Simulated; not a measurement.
Run this with the program's Python interface and show what comes out.

`cdte_bands.py`
```python
"""Band structure of CdTe."""

from dataclasses import dataclass
from pathlib import Path
import sys

import dft as az
import matplotlib.pyplot as plt
import numpy as np
from pymatgen.core import Structure
from pymatgen.symmetry.analyzer import SpacegroupAnalyzer


@dataclass(frozen=True)
class Settings:
    xc: str = "pbesol"
    occupations: str = "fermi_dirac"
    width_ev: float = 0.05
    kmesh: tuple[int, ...] = (6, 6, 2)
    extra_bands: int = 6


opts = Settings()

lattice = az.Lattice.of(
    (4.624026, 0.0, 0.0),
    (-2.312013, 4.004524, 0.0),
    (0.0, 0.0, 10.500072),
)
sites = [
    ("Cd", (0.506117, 0.0, 1 / 3)),
    ("Cd", (0.0, 0.506117, 2 / 3)),
    ("Cd", (0.493883, 0.493883, 0.0)),
    ("Te", (0.502643, 0.0, 5 / 6)),
    ("Te", (0.0, 0.502643, 1 / 6)),
    ("Te", (0.497357, 0.497357, 0.5)),
]
cell = az.Crystal(lattice=lattice)
for symbol, position in sites:
    cell = cell.atom(symbol, position)

# vertices of the path, as fractions of the reciprocal vectors
path = [
    ("G", (0.0, 0.0, 0.0)),
    ("M", (0.5, 0.0, 0.0)),
    ("K", (0.33333, 0.33333, 0.0)),
    ("G", (0.0, 0.0, 0.0)),
    ("A", (0.0, 0.0, 0.5)),
    ("L", (0.5, 0.0, 0.5)),
    ("H", (0.33333, 0.33333, 0.5)),
]
model = cell.calculation()
model = model.functional(opts.xc)
model = model.occupations(opts.occupations, width=opts.width_ev)
model = model.kpoints(*opts.kmesh, center="gamma")
model = model.pseudopotentials("paw")
model = model.band_structure([point for _, point in path], intervals=8).scf(extra_bands=opts.extra_bands)
model = model.density()
model = model.potential()
model = model.output_files(volumetric_format=["xsf", "npy"])
try:
    res = model.run(threads=1)
except az.NonConvergedError as error:
    sys.exit(f"no convergence: {error}")
except az.RefusalError as error:
    sys.exit(f"input refused: {error}")
data = res.report

for key in ("converged", "n_iterations", "n_electrons", "n_kpoints", "n_pw", "n_symmetry_ops", "free_energy_ev", "fermi_energy_ev"):
    print(f"{key:18s} {data[key]}")

folder = Path(res.write_results("volumes"))
print(sorted(path.name for path in folder.iterdir()))
head = (folder / "rho.xsf").read_text().split("BEGIN_BLOCK")[0]
print(head)

final = Structure(res.lattice.cell_ang, [s.symbol for s in res.lattice.sites], [s.position_frac for s in res.lattice.sites])
analyser = SpacegroupAnalyzer(final, symprec=0.01)
standard = analyser.get_conventional_standard_structure()
print(analyser.get_crystal_system(), analyser.get_space_group_symbol(), len(standard), "atoms in the conventional cell")
print("a b c (A):", [round(x, 4) for x in standard.lattice.abc], " angles:", [round(x, 2) for x in standard.lattice.angles])
print(f"mass density {float(final.density):.3f} g/cm^3")

bands = res.band_structure()
fermi = bands.fermi_energy_ev
print(f"zero of the bands: {fermi:.3f} eV, the Fermi level found on the SCF mesh")
reciprocal = 2 * np.pi * np.linalg.inv(res.lattice.cell_ang).T
steps = np.linalg.norm(np.diff(bands.kpoints_frac @ reciprocal, axis=0), axis=1)
distance = np.concatenate([[0], np.cumsum(steps)])
fig, ax = plt.subplots(figsize=(5, 4))
for channel, colour in zip(bands.channels, ("C0", "C3")):
    ax.plot(distance, channel.eigenvalues_ev - fermi, colour, lw=1)
ax.set_xticks(distance[::8], [label for label, _ in path])
ax.set(ylim=(-4, 4), ylabel="E - E_F (eV)", xlim=(0, distance[-1]))
ax.grid(axis="x")
fig.savefig("bands.png", dpi=100)
first = bands.channels[0].eigenvalues_ev - fermi
near = np.argsort(np.abs(first.mean(axis=0)))[:4]
for band in sorted(near):
    print(f"band {band + 1}: {first[:, band].min():.3f} to {first[:, band].max():.3f} eV")
```

Output of `python cdte_bands.py`:
```text
DeckWarning: basis.ecutwfc = 420 eV, auto-derived from the records' recommended cutoffs: set by Cd (normal level)
converged          True
n_iterations       6
n_electrons        108.0
n_kpoints          14
n_pw               3821
n_symmetry_ops     6
free_energy_ev     -45258.40004256314
fermi_energy_ev    8.098859019484404
['bands.tsv', 'fields.json', 'rho.npy', 'rho.xsf', 'rho_z.tsv', 'v_es.npy', 'v_es.xsf', 'v_tot.npy', 'v_tot.xsf', 'v_z.tsv']
CRYSTAL
PRIMVEC
    4.624026    0.000000    0.000000
   -2.312013    4.004524    0.000000
    0.000000    0.000000   10.500072
PRIMCOORD
    6    1
   48    2.340298    0.000000    3.500024
   48   -1.170149    2.026758    7.000048
   48    1.141864    1.977766    0.000000
   52    2.324234    0.000000    8.750060
   52   -1.162117    2.012846    1.750012
   52    1.149896    1.991678    5.250036

trigonal P3_121 6 atoms in the conventional cell
a b c (A): [4.624, 4.624, 10.5001]  angles: [90.0, 90.0, 120.0]
mass density 6.149 g/cm^3
zero of the bands: 8.099 eV, the Fermi level found on the SCF mesh
band 52: -2.418 to -0.468 eV
band 53: -1.547 to -0.391 eV
band 54: -1.208 to -0.032 eV
band 55: -0.075 to 2.403 eV
```
(Warnings from the package without file and line.)

What to keep in mind:
- Absolute energies stand on the zero of these potentials, so only differences at equal settings mean something. A total without «per atom» is that of the cell as typed.
- The mesh is modest for a metal, so energies can be off by several to tens of meV an atom and pressures by half a GPa or more; differences at equal mesh fare better.
- An absolute Fermi energy rests on an arbitrary zero of the periodic potential and has no direct meaning.
- Semilocal functionals can close the gap of narrow semiconductors, so an overlap this small needn't be real.
- Densities and potentials on the grid are those of the valence electrons, and inside the cores they hang on the potentials used.
- The structure comes from a database of computed cells and needn't be a stable or known phase.
- Gaps and levels are Kohn-Sham values on a finite set of k-points, without spin-orbit coupling.
- It ran for 39 s on 1 thread of Arm Neoverse V1, with other jobs on the host, peak memory 0.68 GiB.
